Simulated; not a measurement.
**BFH₄Si₂: a few dozen steps of dynamics**

What does BFH₄Si₂ do in its first 15 fs with a Langevin thermostat, with the temperature set to 1000 K?

Computed with an electronic-structure code, Gaussian basis. Level: revPBE/6-31G* with D3(BJ) with three-body dispersion.

### 1 The geometry

An earlier PBE0-D4 in a triple-zeta def2 set relaxation fixed the geometry.

SMILES `FB1[SiH2][SiH2]1`, 8 atoms, charge 0, spin multiplicity 1.

Atoms are counted from 1 here; the program's logs count them from 0.

Bond lengths: F1–B2 1.317 Å, B2–Si3 1.972 Å, B2–Si4 1.972 Å, Si3–Si4 2.425 Å, Si3–H5 1.484 Å, Si3–H6 1.487 Å, Si4–H7 1.484 Å, Si4–H8 1.487 Å. Angles: F1–B2–Si3 134.9°, F1–B2–Si4 134.8°, Si3–B2–Si4 75.9°, B2–Si3–Si4 52.1°, B2–Si3–H5 117.9°, B2–Si3–H6 126.7°, Si4–Si3–H5 98.4°, Si4–Si3–H6 135.4°, H5–Si3–H6 112.4°, B2–Si4–Si3 52.1°, B2–Si4–H7 118.0°, B2–Si4–H8 126.6°, Si3–Si4–H7 98.4°, Si3–Si4–H8 135.4°, H7–Si4–H8 112.4°.

### 2 Dynamics

Input file in.yaml:

```yaml
crystal:
  periodic: [false, false, false]
  atoms:
    - {symbol: F, position_ang: [1.492242, -0.519765, 1.966268]}
    - {symbol: B, position_ang: [0.976945, -0.263102, 0.781873]}
    - {symbol: Si, position_ang: [-0.037142, 1.237143, 0.000780]}
    - {symbol: Si, position_ang: [-0.363980, -1.137144, -0.370643]}
    - {symbol: H, position_ang: [0.273508, 1.633493, -1.394972]}
    - {symbol: H, position_ang: [-0.762006, 2.302058, 0.743609]}
    - {symbol: H, position_ang: [-0.114504, -1.164708, -1.833050]}
    - {symbol: H, position_ang: [-1.372961, -2.145076, 0.050436]}
basis:
  gaussian: {orbitals: "6-31G*"}
hamiltonian: {xc: {name: revPBE}, dispersion: d3bjatm}
md: {timestep: 0.5 fs, n_steps: 30, ensemble: nvt_langevin, temperature: 1000, initial_velocities: maxwell_boltzmann, friction: 0.01, seed: 512}
```

Launch:

```console
> dft run in.yaml --threads 2 --pin off --events-out ev --progress --plain --max-ram 4352MiB
```

The program printed:

```text
Functional definition: revPBE
  name "revPBE"
  cite "Zhang & Yang, Phys. Rev. Lett. 80, 890 (1998) doi:10.1103/PhysRevLett.80.890"
  cite "Perdew, Burke & Ernzerhof, Phys. Rev. Lett. 77, 3865 (1996) doi:10.1103/PhysRevLett.77.3865"
  parameter kappa = 1.245
  parameter beta = 0.06672455060314922
  exchange = pbe_x(kappa = kappa, mu = beta*pi^2/3)
  correlation = pbe_c(beta = beta)
853 factors; their error is unknown
mean field evaluation 1: about -19205.7252 eV, gradient 2.4e1 eV
mean field evaluation 2: about -19204.7910 eV, gradient 3.3e1 eV
mean field evaluation 4: about -19207.3140 eV, gradient 2.1e0 eV
mean field evaluation 8: about -19207.3285 eV, gradient 1.6e-1 eV
mean field evaluation 16: about -19207.2396 eV, gradient 3.8e-5 eV
mean field -19207.23959688 eV, -705.8530360509 hartree, gradient 3.8e-5 eV, S^2 0.000000; 0 other end points of the search recorded, 0 dependent functions left out
the calculation of the forces begins
reference -19207.23964234 eV, -705.8530377212 hartree; 23, 23 occupied and 53, 53 virtual orbitals, 853 factors
md step     0: t =     0.00 fs  T =   875.0 K  F+E_penalty+E_count = -19207.63698970 eV  E_kin = 0.904820 eV  (27 SCF iters)
these checks for a lower state are left out or cut short: starts, cluster_reference, orbital_swaps, neighbouring_geometries, increment
853 factors; their error is unknown
mean field -19207.22722218 eV, -705.8525812887 hartree, gradient 1.6e-5 eV, S^2 0.000000; 0 other end points of the search recorded, 0 dependent functions left out
the calculation of the forces begins
reference -19207.22726767 eV, -705.8525829605 hartree; 23, 23 occupied and 53, 53 virtual orbitals, 853 factors
md step     1: t =     0.50 fs  T =   901.2 K  F+E_penalty+E_count = -19207.62481172 eV  E_kin = 0.931923 eV  (30 SCF iters, 3 dispersion substeps)
these checks for a lower state are left out or cut short: starts, cluster_reference, orbital_swaps, neighbouring_geometries, increment
853 factors; their error is unknown
mean field -19207.19837167 eV, -705.8515210524 hartree, gradient 1.7e-5 eV, S^2 0.000000; 0 other end points of the search recorded, 0 dependent functions left out
the calculation of the forces begins
reference -19207.19841719 eV, -705.8515227250 hartree; 23, 23 occupied and 53, 53 virtual orbitals, 853 factors
md step     2: t =     1.00 fs  T =   855.1 K  F+E_penalty+E_count = -19207.59618428 eV  E_kin = 0.884239 eV  (30 SCF iters, 3 dispersion substeps)
[... from here on, the SCF cycles and remarks between the steps are left out ...]
md step     3: t =     1.50 fs  T =   796.2 K  F+E_penalty+E_count = -19207.55627401 eV  E_kin = 0.823360 eV  (29 SCF iters, 3 dispersion substeps)
md step     4: t =     2.00 fs  T =   710.7 K  F+E_penalty+E_count = -19207.51214989 eV  E_kin = 0.734882 eV  (30 SCF iters, 3 dispersion substeps)
md step     5: t =     2.50 fs  T =   645.8 K  F+E_penalty+E_count = -19207.46968910 eV  E_kin = 0.667796 eV  (30 SCF iters, 3 dispersion substeps)
md step     6: t =     3.00 fs  T =   613.2 K  F+E_penalty+E_count = -19207.43292603 eV  E_kin = 0.634131 eV  (30 SCF iters, 3 dispersion substeps)
md step     7: t =     3.50 fs  T =   548.7 K  F+E_penalty+E_count = -19207.40621080 eV  E_kin = 0.567434 eV  (30 SCF iters, 3 dispersion substeps)
md step     8: t =     4.00 fs  T =   501.7 K  F+E_penalty+E_count = -19207.39513112 eV  E_kin = 0.518834 eV  (30 SCF iters, 3 dispersion substeps)
md step     9: t =     4.50 fs  T =   501.8 K  F+E_penalty+E_count = -19207.39797596 eV  E_kin = 0.518946 eV  (29 SCF iters, 3 dispersion substeps)
md step    10: t =     5.00 fs  T =   469.6 K  F+E_penalty+E_count = -19207.40858610 eV  E_kin = 0.485598 eV  (30 SCF iters, 3 dispersion substeps)
md step    11: t =     5.50 fs  T =   487.9 K  F+E_penalty+E_count = -19207.42255957 eV  E_kin = 0.504552 eV  (31 SCF iters, 3 dispersion substeps)
md step    12: t =     6.00 fs  T =   477.3 K  F+E_penalty+E_count = -19207.43819767 eV  E_kin = 0.493618 eV  (31 SCF iters, 3 dispersion substeps)
md step    13: t =     6.50 fs  T =   492.8 K  F+E_penalty+E_count = -19207.45370315 eV  E_kin = 0.509612 eV  (30 SCF iters, 3 dispersion substeps)
md step    14: t =     7.00 fs  T =   477.9 K  F+E_penalty+E_count = -19207.46386029 eV  E_kin = 0.494175 eV  (31 SCF iters, 3 dispersion substeps)
md step    15: t =     7.50 fs  T =   485.5 K  F+E_penalty+E_count = -19207.46939790 eV  E_kin = 0.502036 eV  (31 SCF iters, 3 dispersion substeps)
md step    16: t =     8.00 fs  T =   474.5 K  F+E_penalty+E_count = -19207.46855265 eV  E_kin = 0.490713 eV  (31 SCF iters, 3 dispersion substeps)
md step    17: t =     8.50 fs  T =   506.6 K  F+E_penalty+E_count = -19207.46032910 eV  E_kin = 0.523838 eV  (28 SCF iters, 3 dispersion substeps)
md step    18: t =     9.00 fs  T =   500.7 K  F+E_penalty+E_count = -19207.44572477 eV  E_kin = 0.517747 eV  (31 SCF iters, 3 dispersion substeps)
md step    19: t =     9.50 fs  T =   507.9 K  F+E_penalty+E_count = -19207.42722000 eV  E_kin = 0.525168 eV  (31 SCF iters, 3 dispersion substeps)
md step    20: t =    10.00 fs  T =   439.1 K  F+E_penalty+E_count = -19207.40564447 eV  E_kin = 0.454088 eV  (31 SCF iters, 3 dispersion substeps)
md step    21: t =    10.50 fs  T =   400.8 K  F+E_penalty+E_count = -19207.38115348 eV  E_kin = 0.414494 eV  (31 SCF iters, 3 dispersion substeps)
md step    22: t =    11.00 fs  T =   334.1 K  F+E_penalty+E_count = -19207.35458612 eV  E_kin = 0.345460 eV  (31 SCF iters, 3 dispersion substeps)
md step    23: t =    11.50 fs  T =   302.1 K  F+E_penalty+E_count = -19207.32988041 eV  E_kin = 0.312392 eV  (31 SCF iters, 3 dispersion substeps)
md step    24: t =    12.00 fs  T =   292.0 K  F+E_penalty+E_count = -19207.31378034 eV  E_kin = 0.301935 eV  (31 SCF iters, 3 dispersion substeps)
md step    25: t =    12.50 fs  T =   298.5 K  F+E_penalty+E_count = -19207.31012147 eV  E_kin = 0.308636 eV  (31 SCF iters, 3 dispersion substeps)
md step    26: t =    13.00 fs  T =   283.2 K  F+E_penalty+E_count = -19207.31826492 eV  E_kin = 0.292870 eV  (31 SCF iters, 3 dispersion substeps)
md step    27: t =    13.50 fs  T =   316.8 K  F+E_penalty+E_count = -19207.33183665 eV  E_kin = 0.327641 eV  (31 SCF iters, 3 dispersion substeps)
md step    28: t =    14.00 fs  T =   382.2 K  F+E_penalty+E_count = -19207.34798113 eV  E_kin = 0.395267 eV  (31 SCF iters, 3 dispersion substeps)
md step    29: t =    14.50 fs  T =   378.4 K  F+E_penalty+E_count = -19207.36114220 eV  E_kin = 0.391339 eV  (31 SCF iters, 3 dispersion substeps)
these checks for a lower state are left out or cut short: starts, cluster_reference, orbital_swaps, neighbouring_geometries, increment
853 factors; their error is unknown
mean field -19206.97042038 eV, -705.8431439969 hartree, gradient 1.5e-5 eV, S^2 0.000000; 0 other end points of the search recorded, 0 dependent functions left out
the calculation of the forces begins
reference -19206.97046517 eV, -705.8431456430 hartree; 23, 23 occupied and 53, 53 virtual orbitals, 853 factors
853 factors; their error is unknown
mean field evaluation 256: about -19206.9704 eV, gradient 3.0e-2 eV
mean field -19206.97042038 eV, -705.8431439969 hartree, gradient 1.5e-5 eV, S^2 0.000000; 1 other end points of the search recorded, 0 dependent functions left out
the calculation of the forces begins
reference -19206.97046517 eV, -705.8431456430 hartree; 23, 23 occupied and 53, 53 virtual orbitals, 853 factors
md step    30: t =    15.00 fs  T =   409.2 K  F+E_penalty+E_count = -19207.36699622 eV  E_kin = 0.423172 eV  (28 SCF iters, 3 dispersion substeps)
Total energy: -19207.36704102 eV, -705.8577195364 hartree
Atom 0 at     1.567749    -0.559725     2.032506 Å, force    -0.771802     0.936495    -2.114693 eV/Å
Atom 1 at     1.027775    -0.212520     0.782245 Å, force     0.236138    -1.069579     2.009578 eV/Å
Atom 2 at    -0.123983     1.226090    -0.059433 Å, force     0.221024    -0.079509     0.914638 eV/Å
Atom 3 at    -0.402077    -1.146187    -0.276428 Å, force    -0.246885     0.007660    -0.055504 eV/Å
Atom 4 at     0.274010     1.859412    -1.332123 Å, force    -0.068337     0.157292    -0.381092 eV/Å
Atom 5 at    -0.796739     2.173836     0.897782 Å, force     0.095547     0.099045    -0.054561 eV/Å
Atom 6 at    -0.165077    -0.854086    -1.705444 Å, force     0.302408    -0.089883    -0.571875 eV/Å
Atom 7 at    -1.650113    -2.013444    -0.250393 Å, force     0.231907     0.038479     0.253508 eV/Å
Dipole moment:    -0.109486     0.042956    -0.126586 e Å
```

Run time: 45 s. Hardware: 2 threads of Arm Neoverse V1, shared host.

### 3 Frames and traces

Every 2 steps, with energies from the start:

| time (fs) | T (K) | potential (meV) | Si4–H8 (Å) |
| --- | --- | --- | --- |
| 0.0 | 875 | 0.0 | 1.487 |
| 1.0 | 855 | 40.8 | 1.452 |
| 2.0 | 711 | 124.8 | 1.430 |
| 3.0 | 613 | 204.1 | 1.425 |
| 4.0 | 502 | 241.9 | 1.440 |
| 5.0 | 470 | 228.4 | 1.469 |
| 6.0 | 477 | 198.8 | 1.502 |
| 7.0 | 478 | 173.1 | 1.531 |
| 8.0 | 475 | 168.4 | 1.558 |
| 9.0 | 501 | 191.3 | 1.579 |
| 10.0 | 439 | 231.3 | 1.589 |
| 11.0 | 334 | 282.4 | 1.591 |
| 12.0 | 292 | 323.2 | 1.586 |
| 13.0 | 283 | 318.7 | 1.569 |
| 14.0 | 382 | 289.0 | 1.547 |
| 15.0 | 409 | 270.0 | 1.520 |

Positions (Å) and forces (eV/Å) at 15.0 fs:

```xyz
8

F     1.568   -0.560    2.033   -0.772    0.936   -2.115
B     1.028   -0.213    0.782    0.236   -1.070    2.010
Si   -0.124    1.226   -0.059    0.221   -0.080    0.915
Si   -0.402   -1.146   -0.276   -0.247    0.008   -0.056
H     0.274    1.859   -1.332   -0.068    0.157   -0.381
H    -0.797    2.174    0.898    0.096    0.099   -0.055
H    -0.165   -0.854   -1.705    0.302   -0.090   -0.572
H    -1.650   -2.013   -0.250    0.232    0.038    0.254
```

### 4 Results

| quantity | value |
| --- | --- |
| length | 30 steps of 0.5 fs |
| temperature, first and last frame | 875, 409 K |
| temperature, second half | mean 394 K, from 283 to 508 K |
| swing of the potential | 327 meV |
| range of Si4–H8 | 1.425 to 1.591 Å |

In words: The temperature starts at 875 K and ranges from 283 to 901 K; in so small a system it swings widely. The first value differs from the one set because the log counts other degrees of freedom than the draw of velocities did. Si4–H8 swings most, by 0.17 Å; no bond breaks. A run of 15 fs gives no averages.
